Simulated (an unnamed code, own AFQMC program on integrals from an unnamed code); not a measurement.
# AlGeH3 (singlet): quantum Monte Carlo beside coupled cluster at distance Ge1–H5 = 4.182 Å, cc-pVDZ, part 2 of 2

unnamed code, Gaussian basis, and an in-house AFQMC program on its integrals; all values are calculated; cc-pVDZ, frozen cores. The steps go on from the part before.

## (12) UHF

in.yaml

```yaml
crystal:
  periodic: [false, false, false]
  atoms:
    - {symbol: Ge, position_ang: [-0.059353, 0.000000, 0.643230]}
    - {symbol: Al, position_ang: [0.002796, 0.000001, -1.844787]}
    - {symbol: H, position_ang: [0.732547, -1.065978, -0.362739]}
    - {symbol: H, position_ang: [0.732540, 1.065983, -0.362738]}
    - {symbol: H, position_ang: [2.737477, 0.000007, 3.752389]}
basis:
  gaussian: {orbitals: cc-pVDZ}
magnetization: {spin_polarized: true, initial_magnetization: 0}
hamiltonian: {xc: hf}
output: {orbitals: {seedname: orbitals}}
```

Started as:

```sh
dft run in.yaml --threads 1 --pin off --events-out ev --progress --plain --max-ram 1382MiB
```

The program printed (excerpt; [...] marks lines left out):

```text
Functional definition: HF
  name "HF"
  cite "Fock, Z. Phys. 61, 126 (1930) doi:10.1007/BF01340294"
  parent pbe
[...]
638 factors; integrals over basis functions are off by at most 1.2e-3 eV
[...]
mean field -63099.54512802 eV, -2318.8655130467 hartree, gradient 2.1e-5 eV, S^2 1.100983; 3 other end points of the search recorded, 0 dependent functions left out
reference -63099.54512802 eV, -2318.8655130467 hartree; 24, 24 occupied and 36, 36 virtual orbitals, 638 factors
Total energy: -63099.54512802 eV, -2318.8655130467 hartree
```

Wall time 2.9 s (1 thread of Arm Neoverse V2, shared host).

From the report: ⟨S²⟩ of the determinant 1.101 (pure singlet: 0.00). The determinant is far from a pure spin state, so its energy mixes those of several spin states (harmless only where they are near-degenerate, as at dissociation).

## (13) CCSD(T) on UHF

Changes to in.yaml since step 12:

```diff
@@ -11,3 +11,2 @@
 magnetization: {spin_polarized: true, initial_magnetization: 0}
-hamiltonian: {xc: hf}
-output: {orbitals: {seedname: orbitals}}
+correlation: {method: ccsd_t, electrons: outside_noble_gas, hamiltonian_folder: ham}
```

Same command.

The program printed (excerpt; [...] marks lines left out):

```text
Functional definition: HF
  name "HF"
  cite "Fock, Z. Phys. 61, 126 (1930) doi:10.1007/BF01340294"
  parent pbe
[...]
638 factors; integrals over basis functions are off by at most 1.2e-3 eV
[...]
mean field -63099.54512802 eV, -2318.8655130467 hartree, gradient 6.2e-6 eV, S^2 1.100983; 13 other end points of the search recorded, 0 dependent functions left out
determinant -63099.54512802 eV, -2318.8655130467 hartree, with singles and doubles -63104.24059486 eV, -2319.0380682704 hartree
determinant -63097.26327130 eV, -2318.7816563593 hartree, with singles and doubles -63102.09841573 eV, -2318.9593446396 hartree
determinant -63097.13672964 eV, -2318.7770060388 hartree, with singles and doubles -63101.59938219 eV, -2318.9410054954 hartree
determinant -63096.67497106 eV, -2318.7600367241 hartree, with singles and doubles -63101.48117998 eV, -2318.9366616442 hartree
determinant -63096.57484755 eV, -2318.7563572531 hartree, with singles and doubles -63101.59414700 eV, -2318.9408131054 hartree
determinant -63096.04080243 eV, -2318.7367314567 hartree, with singles and doubles -63103.19445178 eV, -2318.9996232215 hartree
19 core orbitals not correlated: weight in the atoms' cores, before any rotation towards them, 1.000 or more for the frozen orbitals, at most 0.000 for the correlated occupied ones
reference -63099.54512802 eV, -2318.8655130467 hartree; 5, 5 occupied and 36, 36 virtual orbitals, 638 factors
second order -3.69383153 eV of doubles, -0.00000000 eV of singles
cycle   1  -4.69570182 eV  change   -2.3e-4 eV  update   1.4e-3
[...]
cycle  12  -4.69643049 eV  change    4.5e-6 eV  update   7.5e-6
perturbative correction -0.17995903 eV, -0.0066133725 hartree
Total energy: -63104.42151754 eV, -2319.0447170564 hartree
```

It took 14 s on 1 thread of Arm Neoverse V2, shared host.

From the report: ⟨S²⟩ of the determinant 1.101 (pure singlet: 0.00); correlation -4.8764 eV; T1 0.032; largest double amplitude 0.07. The determinant is far from a pure spin state, so its energy mixes those of several spin states (harmless only where they are near-degenerate, as at dissociation).

This run also writes the integrals to the folder ham.

## (14) CCSDT(Q) on UHF

Changes to in.yaml since step 13:

```diff
@@ -11,2 +11,2 @@
 magnetization: {spin_polarized: true, initial_magnetization: 0}
-correlation: {method: ccsd_t, electrons: outside_noble_gas, hamiltonian_folder: ham}
+correlation: {method: ccsdt_q, electrons: outside_noble_gas}
```

Same command.

The program printed (excerpt; [...] marks lines left out):

```text
Functional definition: HF
  name "HF"
  cite "Fock, Z. Phys. 61, 126 (1930) doi:10.1007/BF01340294"
  parent pbe
[...]
1176 factors; integrals over basis functions are off by at most 1.8e-7 eV
[...]
mean field -63099.54521957 eV, -2318.8655164111 hartree, gradient 3.0e-6 eV, S^2 1.100984; 13 other end points of the search recorded, 0 dependent functions left out
determinant -63099.54521957 eV, -2318.8655164111 hartree, with singles and doubles -63104.24069498 eV, -2319.0380719498 hartree
determinant -63097.26335840 eV, -2318.7816595598 hartree, with singles and doubles -63102.09853802 eV, -2318.9593491337 hartree
determinant -63097.13682783 eV, -2318.7770096472 hartree, with singles and doubles -63101.59948085 eV, -2318.9410091207 hartree
determinant -63096.67507330 eV, -2318.7600404815 hartree, with singles and doubles -63101.48128641 eV, -2318.9366655553 hartree
determinant -63096.57494629 eV, -2318.7563608816 hartree, with singles and doubles -63101.59424903 eV, -2318.9408168552 hartree
determinant -63096.04089211 eV, -2318.7367347523 hartree, with singles and doubles -63103.19454943 eV, -2318.9996268099 hartree
19 core orbitals not correlated: weight in the atoms' cores, before any rotation towards them, 1.000 or more for the frozen orbitals, at most 0.000 for the correlated occupied ones
reference -63099.54521957 eV, -2318.8655164111 hartree; 5, 5 occupied and 36, 36 virtual orbitals, 1176 factors
second order -3.69386996 eV of doubles, -0.00000000 eV of singles
cycle   1  -4.34394286 eV  change   -6.5e-1 eV  update   9.6e-2
[...]
cycle  32  -4.91552437 eV  change    2.1e-7 eV  update   1.1e-6
perturbative correction -0.01130568 eV, -0.0004154762 hartree
Total energy: -63104.47204962 eV, -2319.0465740762 hartree
```

It took 48 s on 1 thread of Arm Neoverse V2, shared host; peak memory 0.38 GiB.

From the report: ⟨S²⟩ of the determinant 1.101 (pure singlet: 0.00); correlation -4.9268 eV; T1 0.035; largest double amplitude 0.08. The determinant is far from a pure spin state, so its energy mixes those of several spin states (harmless only where they are near-degenerate, as at dissociation).

## (15) Phaseless AFQMC, CISD trial on UHF

It reads the integrals that the CCSD(T) run on this determinant wrote.

Started as:

```sh
afqmc ham --method phaseless --trial cisd --walkers 60 --populations 1 --least-time 40 --time-step 0.005 --steps-per-block 50 --equilibration-blocks 40 --max-blocks 300 --target-error 0.00076 --factor-cut 1e-05 --start spin_pure --seed 1665 --release-times 0.24,0.51,0.99,1.62,2.4 --release-step 0.03 --release-every 4 --taylor-order 6
```

The program printed:

```text
orbitals 41  electrons 5 5  factors 310 of 638
reference energy -2318.86551305 Eh
CCSD correlation -0.17259048 Eh in 18 cycles, weight of the determinant in the CISD state 0.8477
energy of the start -2319.032078 Eh
 block  time / (1/Eh)  mean weight  energy / Eh
     1     0.250  1.0006  -2319.032201
     2     0.500  1.0020  -2319.034195
     3     0.750  1.0009  -2319.035076
     4     1.000  1.0008  -2319.036014
     5     1.250  1.0010  -2319.039318
     6     1.500  0.9997  -2319.040663
     7     1.750  1.0012  -2319.041590
     8     2.000  0.9993  -2319.041386
     9     2.250  0.9997  -2319.041584
    10     2.500  0.9997  -2319.044789
    11     2.750  1.0017  -2319.043958
    16     4.000  0.9995  -2319.045889
    21     5.250  0.9992  -2319.043001
    26     6.500  0.9991  -2319.049342
    31     7.750  0.9998  -2319.050847
    36     9.000  0.9999  -2319.041424
    41    10.250  0.9997  -2319.043061
    46    11.500  1.0025  -2319.043540
    51    12.750  1.0018  -2319.043574
    56    14.000  1.0000  -2319.043704
    61    15.250  0.9995  -2319.042301
    66    16.500  0.9993  -2319.042065
    71    17.750  0.9983  -2319.042041
    76    19.000  1.0006  -2319.043044
    81    20.250  0.9980  -2319.042899
    86    21.500  1.0008  -2319.043712
    91    22.750  1.0001  -2319.041736
    96    24.000  0.9976  -2319.046974
   101    25.250  0.9980  -2319.045104
   106    26.500  1.0003  -2319.055553
   111    27.750  0.9992  -2319.044123
   116    29.000  0.9999  -2319.047523
   121    30.250  1.0015  -2319.050039
   126    31.500  0.9991  -2319.049521
   131    32.750  0.9984  -2319.042266
   136    34.000  1.0001  -2319.044302
   141    35.250  1.0008  -2319.049496
   146    36.500  0.9997  -2319.047641
   151    37.750  1.0000  -2319.054699
   156    39.000  0.9984  -2319.052370
   161    40.250  0.9975  -2319.042694
   166    41.500  1.0008  -2319.048797
   171    42.750  1.0021  -2319.049988
   176    44.000  1.0011  -2319.048930
   181    45.250  1.0002  -2319.041748
   186    46.500  1.0002  -2319.044962
   191    47.750  1.0021  -2319.043024
   196    49.000  1.0013  -2319.041268
blocks merged  error / Eh  count
     1  0.000284  160
     2  0.000376  80
     4  0.000498  40
     8  0.000600  20
    16  0.000718  10
released: time / (1/Eh)  energy / Eh  error  mean overlap
  0.24  -2319.046338  0.000464  0.9868
  0.51  -2319.046413  0.000500  0.9948
  0.99  -2319.046577  0.000550  0.9841
  1.62  -2319.046865  0.000597  0.9827
  2.40  -2319.046457  0.000614  1.0331
energy -2319.045907 +/- 0.000600 Eh
```

Hardware: 1 thread of Arm Neoverse V2, shared host.

Energy -63104.4539 ± 0.0163 eV. Caveats: constraint bias not in the error.

## (16) Phaseless AFQMC, single-determinant trial on UHF

It reads the integrals that the CCSD(T) run on this determinant wrote.

Started as:

```sh
afqmc ham --method phaseless --trial hf --walkers 120 --populations 1 --least-time 40 --time-step 0.005 --steps-per-block 20 --equilibration-blocks 160 --max-blocks 600 --target-error 0.00228 --factor-cut 1e-05 --start spin_pure --seed 4510 --taylor-order 6
```

The program printed:

```text
orbitals 41  electrons 5 5  factors 310 of 638
reference energy -2318.86551305 Eh
CCSD correlation -0.17259048 Eh in 18 cycles, weight of the determinant in the CISD state 0.8477
energy of the start -2318.867788 Eh
 block  time / (1/Eh)  mean weight  energy / Eh
     1     0.100  1.0007  -2318.892675
     2     0.200  1.0007  -2318.912492
     3     0.300  1.0000  -2318.926415
     4     0.400  0.9990  -2318.937713
     5     0.500  1.0020  -2318.950764
     6     0.600  1.0007  -2318.959778
     7     0.700  0.9993  -2318.972929
     8     0.800  0.9997  -2318.979863
     9     0.900  1.0008  -2318.990801
    10     1.000  0.9998  -2318.993388
    15     1.500  1.0011  -2319.025781
    29     2.900  0.9997  -2319.050312
    43     4.300  0.9992  -2319.042497
    57     5.700  1.0006  -2319.039779
    71     7.100  1.0000  -2319.054657
    85     8.500  0.9978  -2319.051896
    99     9.900  0.9988  -2319.053871
   113    11.300  0.9990  -2319.040948
   127    12.700  0.9995  -2319.063295
   141    14.100  0.9996  -2319.046292
   155    15.500  1.0009  -2319.052227
   169    16.900  0.9986  -2319.047914
   183    18.300  1.0013  -2319.040597
   197    19.700  0.9995  -2319.022584
   211    21.100  1.0000  -2319.029323
   225    22.500  1.0000  -2319.052341
   239    23.900  1.0003  -2319.044723
   253    25.300  1.0001  -2319.033371
   267    26.700  0.9990  -2319.053147
   281    28.100  0.9991  -2319.038222
   295    29.500  1.0000  -2319.040593
   309    30.900  0.9998  -2319.034875
   323    32.300  1.0013  -2319.037656
   337    33.700  1.0006  -2319.051508
   351    35.100  0.9959  -2319.078865
   365    36.500  0.9990  -2319.054630
   379    37.900  1.0003  -2319.030906
   393    39.300  1.0000  -2319.037947
   407    40.700  1.0002  -2319.044333
   421    42.100  0.9989  -2319.012721
   435    43.500  1.0009  -2319.033028
   449    44.900  1.0004  -2319.029678
   463    46.300  0.9988  -2319.018658
   477    47.700  1.0003  -2319.031575
   491    49.100  1.0024  -2319.055312
   505    50.500  0.9990  -2319.047514
   519    51.900  1.0006  -2319.044537
   533    53.300  1.0000  -2319.048310
   547    54.700  0.9994  -2319.030344
blocks merged  error / Eh  count
     1  0.000542  400
     2  0.000740  200
     4  0.000988  100
     8  0.001290  50
    16  0.001606  25
    32  0.002039  12
energy -2319.040646 +/- 0.001606 Eh
```

Energy -63104.3107 ± 0.0437 eV. Caveats: constraint bias not in the error. The error still grows with block length (0.0351 to 0.0555 eV), so the bar may be too small.

## (17) All levels side by side

On the RHF determinant, counted from CCSDT(Q) (a yardstick, not exact):

| level | energy (eV) | from CCSDT(Q) (kJ/mol) | statistical error (kJ/mol) |
| --- | --- | --- | --- |
| HF | -63096.0408 | +817.1 |  |
| MP2 | -63101.8427 | +257.3 |  |
| CCSD | -63103.7931 | +69.1 |  |
| CCSD(T) | -63104.8651 | -34.3 |  |
| CCSDT(Q) | -63104.5091 | 0.0 |  |
| Phaseless AFQMC, CISD trial, step 0.005, 60 walkers | -63104.2822 | +21.9 | 3.8 |
| Phaseless AFQMC, single-determinant trial, step 0.005, 120 walkers | -63103.0241 | +143.3 | 10.3 |

On the UHF determinant, counted from CCSDT(Q) (a yardstick, not exact):

```
                                                             level  energy (eV)  from CCSDT(Q) (kJ/mol)  statistical error (kJ/mol)
                                                                HF  -63099.5451                  +475.4                                     
                                                               MP2  -63103.2390                  +119.0                                     
                                                              CCSD  -63104.2416                   +22.2                                     
                                                           CCSD(T)  -63104.4215                    +4.9                                     
                                                          CCSDT(Q)  -63104.4720                     0.0                                     
               Phaseless AFQMC, CISD trial, step 0.005, 60 walkers  -63104.4539                    +1.8                         1.6
Phaseless AFQMC, single-determinant trial, step 0.005, 120 walkers  -63104.3107                   +15.6                         4.2
```

The functionals' totals stand on their own zeros and serve differences with other points: PBE -63146.741 eV; r2SCAN -63157.919 eV; PBE0 -63148.824 eV; B3LYP -63160.999 eV; wB97M-V -63155.116 eV; B2PLYP -63144.186 eV.

## (18) What came out

What follows sums up all 2 parts.

```
                                                      quantity                 value
                                  CCSD(T) on RHF from CCSDT(Q)          -34.3 kJ/mol
              Phaseless AFQMC, CISD trial on RHF from CCSDT(Q)    +21.9 ± 3.8 kJ/mol
Phaseless AFQMC, single-determinant trial on RHF from CCSDT(Q)  +143.3 ± 10.3 kJ/mol
                                  CCSD(T) on UHF from CCSDT(Q)           +4.9 kJ/mol
              Phaseless AFQMC, CISD trial on UHF from CCSDT(Q)     +1.8 ± 1.6 kJ/mol
Phaseless AFQMC, single-determinant trial on UHF from CCSDT(Q)    +15.6 ± 4.2 kJ/mol
```

What this shows: On RHF the phaseless walk with the CISD trial lies +21.9 kJ/mol from CCSDT(Q), 6 times its error bar. A single-determinant trial moves the result by +121.4 kJ/mol. On UHF the phaseless walk with the CISD trial lies +1.8 kJ/mol from CCSDT(Q), within three error bars. Error bars are statistical and leave out the constraint, the time step and what remains of the start.
